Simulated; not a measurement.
# Cu3Pd (111): surface energy and levels, part 2 of 2

This session takes Cu3Pd and sets out to cut the (111) surface, relax it and get its surface energy and levels.

DFT PBE, scalar-relativistic, plane waves, PAW.

**4. Relaxing the (111) slab**

input.yaml

```yaml
crystal:
  lattice:
    - [5.2601562163, 0.0, 0.0]
    - [-2.6300781082, 4.5554289112, 0.0]
    - [0.0, 0.0, 27.8846986973]
  atoms:
    - { symbol: Cu, position: [0.1666666667, 0.8333333333, 0.2689647136] }
    - { symbol: Cu, position: [0.1666666667, 0.3333333333, 0.2689647136] }
    - { symbol: Cu, position: [0.6666666667, 0.8333333333, 0.2689647136] }
    - { symbol: Pd, position: [0.6666666667, 0.3333333333, 0.2689647136] }
    - { symbol: Cu, position: [0.8333333333, 0.1666666667, 0.3459764758] }
    - { symbol: Cu, position: [0.8333333333, 0.6666666667, 0.3459764758] }
    - { symbol: Cu, position: [0.3333333333, 0.1666666667, 0.3459764758] }
    - { symbol: Pd, position: [0.3333333333, 0.6666666667, 0.3459764758] }
    - { symbol: Cu, position: [0.5, 0.5, 0.4229882379] }
    - { symbol: Cu, position: [0.5, 0.0, 0.4229882379] }
    - { symbol: Cu, position: [0.0, 0.5, 0.4229882379] }
    - { symbol: Pd, position: [0.0, 0.0, 0.4229882379] }
    - { symbol: Cu, position: [0.1666666667, 0.8333333333, 0.5] }
    - { symbol: Cu, position: [0.1666666667, 0.3333333333, 0.5] }
    - { symbol: Cu, position: [0.6666666667, 0.8333333333, 0.5] }
    - { symbol: Pd, position: [0.6666666667, 0.3333333333, 0.5] }
    - { symbol: Cu, position: [0.8333333333, 0.1666666667, 0.5770117621] }
    - { symbol: Cu, position: [0.8333333333, 0.6666666667, 0.5770117621] }
    - { symbol: Cu, position: [0.3333333333, 0.1666666667, 0.5770117621] }
    - { symbol: Pd, position: [0.3333333333, 0.6666666667, 0.5770117621] }
    - { symbol: Cu, position: [0.5, 0.5, 0.6540235242] }
    - { symbol: Cu, position: [0.5, 0.0, 0.6540235242] }
    - { symbol: Cu, position: [0.0, 0.5, 0.6540235242] }
    - { symbol: Pd, position: [0.0, 0.0, 0.6540235242] }
    - { symbol: Cu, position: [0.1666666667, 0.8333333333, 0.7310352864] }
    - { symbol: Cu, position: [0.1666666667, 0.3333333333, 0.7310352864] }
    - { symbol: Cu, position: [0.6666666667, 0.8333333333, 0.7310352864] }
    - { symbol: Pd, position: [0.6666666667, 0.3333333333, 0.7310352864] }
basis:
  ecutwfc: 420
kpoints:
  mp_grid: { grid: [9, 9, 1] }
hamiltonian:
  xc: pbe
scf:
  occupations: { method: gaussian, width: 0.1 }
output:
  forces: true
  eigenvalues: true
  write_density: true
  write_potential: true
  elf: true
  volumetric_format: npy
relax:
  adjacent_minimum: "off"
  f_tol: 0.02
  max_steps: 60
efield:
  axis: 3
  dipole_correction: true
```

Run with:

```bash
$ dft run input.yaml --threads 4 --pin off --max-ram 10240MiB --backend cpu --events-out ev --progress --plain --runs-dir out
```

The log of the run:

```text
Warning: RAYON_NUM_THREADS=4 ignored (pool sized by the plan → 4); use --threads N
Engine: dft, aarch64-unknown-linux-gnu
Pseudopotentials: kind: paw
Pseudopotential: Cu, paw, valence charge 19, recommended cutoff 420 eV (normal), Cu.paw
Pseudopotential: Pd, paw, valence charge 18, recommended cutoff 420 eV (normal), Pd.paw
Functional definition: PBE
  parameter kappa = 0.804
  parameter beta = 0.06672455060314922
  exchange = pbe_x(kappa = kappa, mu = beta*pi^2/3)
  correlation = pbe_c(beta = beta)
Crystal: 28 atoms, lattice volume = 668.181 Å³
Basis set: ecut = 420 eV, 13083 PW (Γ), exchange–correlation on 72×72×384 points (8 copies of the dense FFT grid, shifted against one another)
Bands: 315, of which v1, the nominal top of the filled ones, is band 263 counted from 1 (262 counted from 0)
Symmetry: 6 space group operations
k-points: 12 of 81 (time reversal used)
Non-local potential: Cu, projectors of the file, l = 0: 3, l = 1: 2, l = 2: 3, l = 3: 1
Non-local potential: Pd, projectors of the file, l = 0: 2, l = 1: 2, l = 2: 2, l = 3: 1
PAW form: soft (Blöchl's): semilocal exchange-correlation on the pseudo side does not see the compensation charge
PAW one-centre angular grid: Cu, 590 points (default); XC on 64 Gauss nodes
PAW one-centre angular grid: Pd, 590 points (default); XC on 64 Gauss nodes
Initial density: superposition of atomic densities (neutral atoms: chi_scale 0, normalization atom), corrected by the library's trained network
Initial wavefunctions: pseudopotential atomic-orbital guess
Functional: x = pbe(κ = 0.804, μ = 0.2195149727645171), c = pbe(β = 0.06672455060314922)
SCF iter   1: F=—  HF=-187937.445573 eV  |F-HF|=—  |Δ(HF+E_count)|=         —  Δρ=2.95e-3  dr2=2.15e-1  ethr=1.77e-3  p=0.000 e·Å  D=3.77e-13 V/Å  ΔV_dip=-0.00 eV  dr2_dipole=1.79e-8  V_vac-E_F(+/−)=4.77/4.77 eV  ⟨swp⟩=6.2  Hψ=14464  notcnv=0  defer=335
efield: sawtooth ramp at fractional position 0.9500 (placed from the atoms, in the widest stretch of the axis that holds none; the zero of the levels goes with the place), width 0.1000; the density the first Hamiltonian is built on has a dipole p = 0.000 e·Å; the dipole correction subtracts the counter field D = 3.77e-13 V/Å, which shifts the + side's vacuum level by -0.00 eV against the − side's; the planar-averaged density in the ramp window peaks in size at 3.8e-5 e/Å³
preconditioner: auto → LDOS  [metal: Δε(μ)=0.041 eV  Ē_g=8.309 eV  σ=0.100 eV  W_gap=0.22  n_scr=190 (ndim 8)  ℏωp=24.9 eV  f_vac=0.437  D(μ)=8.25/eV (n_scr^D=42)  β→1.0]
SCF iter   2: F=—  HF=-187937.490333 eV  |F-HF|=—  |Δ(HF+E_count)|=   4.48e-2  Δρ=5.19e-3  dr2=1.63e-1  ethr=4.10e-5  p=-0.000 e·Å  D=-4.05e-7 V/Å  ΔV_dip=0.00 eV  dr2_dipole=3.20e-9  V_vac-E_F(+/−)=4.76/4.76 eV  ⟨swp⟩=2.0  Hψ=6175  notcnv=0  defer=402
SCF iter   3: F=—  HF=-187937.462572 eV  |F-HF|=—  |Δ(HF+E_count)|=   2.78e-2  Δρ=7.90e-4  dr2=1.08e-2  ethr=3.11e-5  p=-0.000 e·Å  D=-3.23e-7 V/Å  ΔV_dip=0.00 eV  dr2_dipole=3.72e-9  V_vac-E_F(+/−)=4.76/4.76 eV  ⟨swp⟩=2.0  Hψ=4952  notcnv=0  defer=402
SCF iter   4: F=—  HF=-187937.461699 eV  |F-HF|=—  |Δ(HF+E_count)|=   8.74e-4  Δρ=2.81e-4  dr2=6.15e-4  ethr=2.06e-6  p=-0.000 e·Å  D=-5.55e-7 V/Å  ΔV_dip=0.00 eV  dr2_dipole=1.07e-9  V_vac-E_F(+/−)=4.75/4.75 eV  ⟨swp⟩=2.0  Hψ=5058  notcnv=0  defer=402
SCF iter   5: F=—  HF=-187937.462862 eV  |F-HF|=—  |Δ(HF+E_count)|=   1.16e-3  Δρ=1.50e-4  dr2=1.25e-4  ethr=1.17e-7  p=-0.000 e·Å  D=-1.93e-7 V/Å  ΔV_dip=0.00 eV  dr2_dipole=1.82e-10  V_vac-E_F(+/−)=4.75/4.75 eV  ⟨swp⟩=2.2  Hψ=5112  notcnv=0  defer=401
SCF iter   6: F=—  HF=-187937.462887 eV  |F-HF|=—  |Δ(HF+E_count)|=   2.47e-5  Δρ=9.57e-5  dr2=4.06e-5  ethr=2.38e-8  p=-0.000 e·Å  D=-9.62e-8 V/Å  ΔV_dip=0.00 eV  dr2_dipole=1.53e-11  V_vac-E_F(+/−)=4.75/4.75 eV  ⟨swp⟩=2.2  Hψ=4996  notcnv=0  defer=401
SCF iter   7: F=-187937.462894 eV  HF=-187937.462891 eV  |F-HF|=2.90e-6  |Δ(HF+E_count)|=   4.83e-6  Δρ=1.58e-5  dr2=1.70e-6  ethr=1.90e-9  p=-0.000 e·Å  D=-3.78e-8 V/Å  ΔV_dip=0.00 eV  dr2_dipole=4.79e-12  V_vac-E_F(+/−)=4.75/4.75 eV  ⟨swp⟩=19.6  Hψ=39640  notcnv=0
SCF 1 converged in 7 iterations: F = -187937.462894 eV  dr2 = 1.70e-6
relax step   1: F+E_penalty+E_count = -187937.46289427 eV  Δ(F+E_penalty+E_count) = +0.000e0 eV  max|allowed force component| = 1.542e-1 eV/Å  Δτ_max = 0.0000 Å  (7 SCF iters, dr2 threshold 1.00e-5 eV, accepted)
[... 14 lines left out ...]
relax step   2: F+E_penalty+E_count = -187937.48293050 eV  Δ(F+E_penalty+E_count) = -2.004e-2 eV  max|allowed force component| = 1.185e-1 eV/Å  Δτ_max = 0.0248 Å  (7 SCF iters, dr2 threshold 1.49e-6 eV, accepted)
[... 20 lines left out ...]
relax step   4: F+E_penalty+E_count = -187937.49643908 eV  Δ(F+E_penalty+E_count) = -1.164e-7 eV  max|allowed force component| = 9.269e-3 eV/Å  Δτ_max = 0.0000 Å  (3 SCF iters, accepted)
WARN: The output density's exchange-correlation potential varies sharply where the density is thin. Do not read a vacuum level from v_tot or v_xc, or from such a field of the output density. On a cell that repeats whose density bears no net charge and no dipole along the vacuum's axis use v_es (v_loc + v_h of the components); under efield.dipole_correction with no amplitude use v_es + v_field, which holds any external_charges[].barrier, or the levels of the report's work_function block, which leave it out; under a non-zero efield.amplitude the vacuum is tilted and has no level; on a cell that repeats and bears such a dipole with no correction it is tilted too, and efield.dipole_correction with no amplitude gives each side of its ramp a level where efield: is served; in a cell that repeats whose density bears a net charge (total_charge, or a fill off its count) it is curved and has none; of a slab under crystal.periodic whose density bears no net charge use v_es, which has a level on each side, short of where the two are joined; of another it falls or rises all the way out and has none; of a slab beside external_charges read slab_vacuum_level instead, which it has where they leave it neutral. The grid or the basis barely resolves most such structure, and the values can differ between equally converged runs; as a rule a tighter scf.convergence.dr2_threshold does not remove it. Where the density itself ripples (under the LDA too) a higher basis.ecutwfc lessens it. The files hold the spikes' plane waves up to the density's cutoff. Files: v_tot_of_output_density and the like, and their columns of v_z.tsv (output.write_potential); v_xc_of_output_density and the like, and their columns of v_comp_z.tsv (output.write_potential_components). Measured: with its Gaussian average of σ = 0.25 Å subtracted twice, the exchange-correlation potential is over 0.1 eV at 85 of the grid points where the equally averaged density (valence and model cores) is under 1e-3 e/Å³, and 0.313 eV at the most among them, at an averaged density of 2.1e-8 e/Å³. See output.write_potential in the manual, Limitations
SCF converged after 3 iterations
Free energy (F): -187937.496439 eV
Harris-Foulkes:  -187937.496439 eV  (|F-HF|=8.35e-9)
Internal energy: -187937.455990 eV  (E = F + TS)
E sigma→0 (E₀):  -187937.476215 eV
Entropy (-TS):   -0.040449 eV (-1.445 meV/atom)
Fermi energy:    7.009595 eV
Dipole field:    D = -0.000001 V/Å  (p = -0.000003 e·Å, saw-weighted, corrected)
Work function:   Φ+ = 4.7425 eV   Φ− = 4.7425 eV
Levels:          The Fermi level and band energies are counted from a zero that moves with the ramp; work functions are not
--- Per-component energies (eV) ---
  E_band       = -13819.047578
  E_kinetic    = 9894.357071
  E_local      = -1156413.999809  (includes V_loc(G=0)·N_el)
  E_nonlocal   = 9755.632681
  E_hartree    = 569358.412942
  E_xc         = -3048.638572
  E_vxc        = -3890.626427  (∫ρ·V_xc dr)
  E_paw        = -61218.889702  (= ΣΔE_a)
  E_vpaw       = -11881.222636  (= ΣTr[D̂ρ^β])
  E_aug_tail   = 0.006882  (compensation charges beyond the density's cutoff)
  E_efield     = 0.000000  (sawtooth field / dipole correction)
  E_vefield    = 0.000000  (∫n·V_field dr)
  E_ewald      = 443735.662517
  E_smearing   = -0.040449  (= −TS)
  E_closure    = -0.000000  (closes the sum)
  Σ components = -187937.496439   (vs F -187937.496439, Δ=0.00e0)
--- Forces (eV/Å), atoms counted from 1 ---
  atom   1  Cu    -0.00110419     0.00063751    -0.00665146
  atom   2  Cu     0.00000000    -0.00127501    -0.00665146
  atom   3  Cu     0.00110419     0.00063751    -0.00665146
  atom   4  Pd     0.00000000    -0.00000000    -0.00077169
  atom   5  Cu    -0.00802736     0.00463460     0.00674936
  atom   6  Cu     0.00000000    -0.00926920     0.00674936
  atom   7  Cu     0.00802736     0.00463460     0.00674936
  atom   8  Pd     0.00000000    -0.00000000     0.00701767
  atom   9  Cu     0.00041495    -0.00023957    -0.00186961
  atom  10  Cu    -0.00000000     0.00047915    -0.00186961
  atom  11  Cu    -0.00041495    -0.00023957    -0.00186961
  atom  12  Pd    -0.00000000     0.00000000    -0.00094988
  atom  13  Cu     0.00000025    -0.00000014    -0.00000004
  atom  14  Cu    -0.00000000     0.00000029    -0.00000004
  atom  15  Cu    -0.00000025    -0.00000014    -0.00000004
  atom  16  Pd     0.00000000     0.00000000    -0.00000041
  atom  17  Cu    -0.00041488     0.00023953     0.00187011
  atom  18  Cu     0.00000000    -0.00047907     0.00187011
  atom  19  Cu     0.00041488     0.00023953     0.00187011
  atom  20  Pd     0.00000000    -0.00000000     0.00094980
  atom  21  Cu     0.00802710    -0.00463445    -0.00674871
  atom  22  Cu    -0.00000000     0.00926889    -0.00674871
  atom  23  Cu    -0.00802710    -0.00463445    -0.00674871
  atom  24  Pd    -0.00000000     0.00000000    -0.00701691
  atom  25  Cu     0.00110401    -0.00063740     0.00665117
  atom  26  Cu    -0.00000000     0.00127480     0.00665117
  atom  27  Cu    -0.00110401    -0.00063740     0.00665117
  atom  28  Pd    -0.00000000     0.00000000     0.00077179
  max |Σ_I F_I| component: 2.81e-6 eV/Å
--- Band table (eV; the first three rows and the last of 12) ---
[... 4 lines left out ...]
--- Relaxed structure (4 steps of the walk, 4 accepted, 0 SCFs on fresh bases) ---
  F+E_penalty+E_count = -187937.49643908 eV   max|allowed force component| = 9.269e-3 eV/Å
  atoms:
    - { symbol: Cu, position: [0.1638547391611166, 0.8361452608388835, 0.2708407116859347] }
    - { symbol: Cu, position: [0.16385473916111662, 0.32770947832223324, 0.2708407116859347] }
    - { symbol: Cu, position: [0.672290521677767, 0.8361452608388835, 0.2708407116859347] }
    - { symbol: Pd, position: [0.6666666666666669, 0.3333333333333335, 0.26888080953188603] }
    - { symbol: Cu, position: [0.8325109388431312, 0.1674890611568689, 0.3461305108754986] }
    - { symbol: Cu, position: [0.8325109388431311, 0.6650218776862624, 0.3461305108754986] }
    - { symbol: Cu, position: [0.3349781223137377, 0.1674890611568689, 0.3461305108754986] }
    - { symbol: Pd, position: [0.33333333333333337, 0.6666666666666666, 0.3462954993346946] }
    - { symbol: Cu, position: [0.49992001469762304, 0.500079985302377, 0.4230655930975292] }
    - { symbol: Cu, position: [0.49992001469762304, -0.00015997060475382772, 0.4230655930975292] }
    - { symbol: Cu, position: [0.00015997060475395064, 0.5000799853023771, 0.4230655930975292] }
    - { symbol: Pd, position: [3.538576582153973e-17, 9.124477544105204e-17, 0.42277985346130337] }
    - { symbol: Cu, position: [0.16666666292890864, 0.8333333370710916, 0.500000001717076] }
    - { symbol: Cu, position: [0.16666666292890858, 0.3333333258578172, 0.500000001717076] }
    - { symbol: Cu, position: [0.6666666741421832, 0.8333333370710915, 0.500000001717076] }
    - { symbol: Pd, position: [0.6666666666666669, 0.3333333333333335, 0.5000000028712593] }
    - { symbol: Cu, position: [0.8334133197325864, 0.16658668026741383, 0.5769344067422931] }
    - { symbol: Cu, position: [0.8334133197325863, 0.6668266394651726, 0.5769344067422931] }
    - { symbol: Cu, position: [0.33317336053482755, 0.1665866802674138, 0.5769344067422931] }
    - { symbol: Pd, position: [0.33333333333333337, 0.6666666666666666, 0.5772201477749709] }
    - { symbol: Cu, position: [0.5008223999227447, 0.4991776000772554, 0.6538694860287445] }
    - { symbol: Cu, position: [0.5008223999227447, 0.001644799845489424, 0.6538694860287445] }
    - { symbol: Cu, position: [-0.0016447998454893198, 0.49917760007725537, 0.6538694860287445] }
    - { symbol: Pd, position: [3.5485119424190724e-17, 9.126983877501649e-17, 0.6537044995023603] }
    - { symbol: Cu, position: [0.16947859776731047, 0.8305214022326896, 0.7291592889319791] }
    - { symbol: Cu, position: [0.1694785977673105, 0.33895719553462106, 0.7291592889319791] }
    - { symbol: Cu, position: [0.6610428044653792, 0.8305214022326896, 0.7291592889319791] }
    - { symbol: Pd, position: [0.6666666666666669, 0.3333333333333335, 0.7311191902863625] }
```

It took 17 min on 4 threads of Arm Neoverse N1, shared host; peak memory 4.8 GiB.

Step by step:

```
step  E - E(step 1) (eV/cell)  largest force component (eV/Å)
   1                   0.0000                          0.1542
   2                  -0.0200                          0.1185
   3                  -0.0335                          0.0093
   4                  -0.0335                          0.0093
```

Step 1 is the start.

Read from this run: work function 4.74 eV.

Plane-averaged electrostatic potential energy of an electron across the slab, counted from the Fermi level:

z (Å), V (eV) and a bar:
```
     1.74       4.74 ##############################
     2.32       4.74 ##############################
     2.61       4.74 ##############################
     3.20       4.74 ##############################
     3.78       4.74 ##############################
     4.36       4.73 ##############################
     4.65       4.72 ##############################
     5.23       4.64 ##############################
     5.81       4.28 #############################
     6.10       3.73 #############################
     6.68      -0.39 #######################
     7.26     -14.52 ###
     7.84     -13.84 ####
     8.13      -6.57 ##############
     8.71      -0.14 #######################
     9.29     -12.92 ######
     9.59     -17.02 
    10.17      -8.93 ###########
    10.75       0.41 ########################
    11.33     -10.19 #########
    11.62     -16.09 #
    12.20     -11.79 #######
    12.78       0.26 ########################
    13.07      -0.73 ######################
    13.65     -14.33 ####
    14.23     -14.33 ####
    14.81      -0.73 ######################
    15.10       0.26 ########################
    15.69     -11.79 #######
    16.27     -16.09 #
    16.56     -10.19 #########
    17.14       0.41 ########################
    17.72      -8.93 ###########
    18.30     -17.02 
    18.59     -12.92 ######
    19.17      -0.14 #######################
    19.75      -6.57 ##############
    20.04     -13.84 ####
    20.62     -14.52 ###
    21.20      -0.39 #######################
    21.78       3.73 #############################
    22.08       4.28 #############################
    22.66       4.64 ##############################
    23.24       4.72 ##############################
    23.53       4.73 ##############################
    24.11       4.74 ##############################
    24.69       4.74 ##############################
    25.27       4.74 ##############################
    25.56       4.74 ##############################
    26.14       4.74 ##############################
```

Density in a lattice plane of the grid's cell (edges 5.26 and 27.88 Å, at 0.328 of the third edge), which holds Cu and Pd.

Ten even steps from '0' (0.00 e/Å³) to '9' (61.10 e/Å³):
```
000000
000000
000000
000000
000010
000000
000000
000000
000000
090020
000000
000000
000000
000000
000010
000000
000000
000000
000000
000000
```
Columns run along the first of these edges and rows up along the second, over one cell in 6 and 20 even steps from the bottom left corner. Atoms in the plane (fractional): Cu at (0.16, 0.27), Pd at (0.67, 0.27), Cu at (0.17, 0.50), Pd at (0.67, 0.50), Cu at (0.17, 0.73), Pd at (0.67, 0.73).

ELF in the same plane.

Ten even steps from '0' (0.00) to '9' (0.90):
```
000000
000000
000000
000000
121353
222242
121121
121121
121121
191424
121222
121121
121121
222242
121353
000000
000000
000000
000000
000000
```
Columns run along the first of these edges and rows up along the second, over one cell in 6 and 20 even steps from the bottom left corner. Atoms in the plane (fractional): Cu at (0.16, 0.27), Pd at (0.67, 0.27), Cu at (0.17, 0.50), Pd at (0.67, 0.50), Cu at (0.17, 0.73), Pd at (0.67, 0.73).

Both are smooth fields of the valence electrons: close to the nuclei they are not physical.

**5. Surface energy and levels of (111)**

The surface energy is (E_slab − N·E_bulk) / 2A, with N = 28 atoms and A = 23.96 Å².

|  | as cut | relaxed |
| --- | --- | --- |
| surface energy, mean of both faces | 1.32 J/m² | 1.31 J/m² |
| work function | 4.75 eV | 4.74 eV |
| dipole along +c (e·Å/cell) | 0.000 | 0.000 |

How the layers moved (bottom to top):

| plane | atoms | spacing to the next, as cut (Å) | relaxed (Å) | change (%) | rumpling (Å) |
| --- | --- | --- | --- | --- | --- |
| 1 | Cu3Pd | 2.147 | 2.114 | -1.5 | 0.055 |
| 2 | Cu3Pd | 2.147 | 2.142 | -0.2 | 0.005 |
| 3 | Cu3Pd | 2.147 | 2.147 | 0.0 | 0.008 |
| 4 | Cu3Pd | 2.147 | 2.147 | 0.0 | 0.000 |
| 5 | Cu3Pd | 2.147 | 2.142 | -0.2 | 0.008 |
| 6 | Cu3Pd | 2.147 | 2.114 | -1.5 | 0.005 |
| 7 | Cu3Pd |  |  |  | 0.055 |

**6. Outcome**

The summary covers parts 1 to 2.

| quantity | value |
| --- | --- |
| surface energy, (111), cut with Cu3Pd on top | 1.31 J/m² |
| work function, (111), cut with Cu3Pd on top | 4.74 eV |

On (111) the top spacing contracts by 1.5 %, and relaxation gains 0.012 J/m² a face.
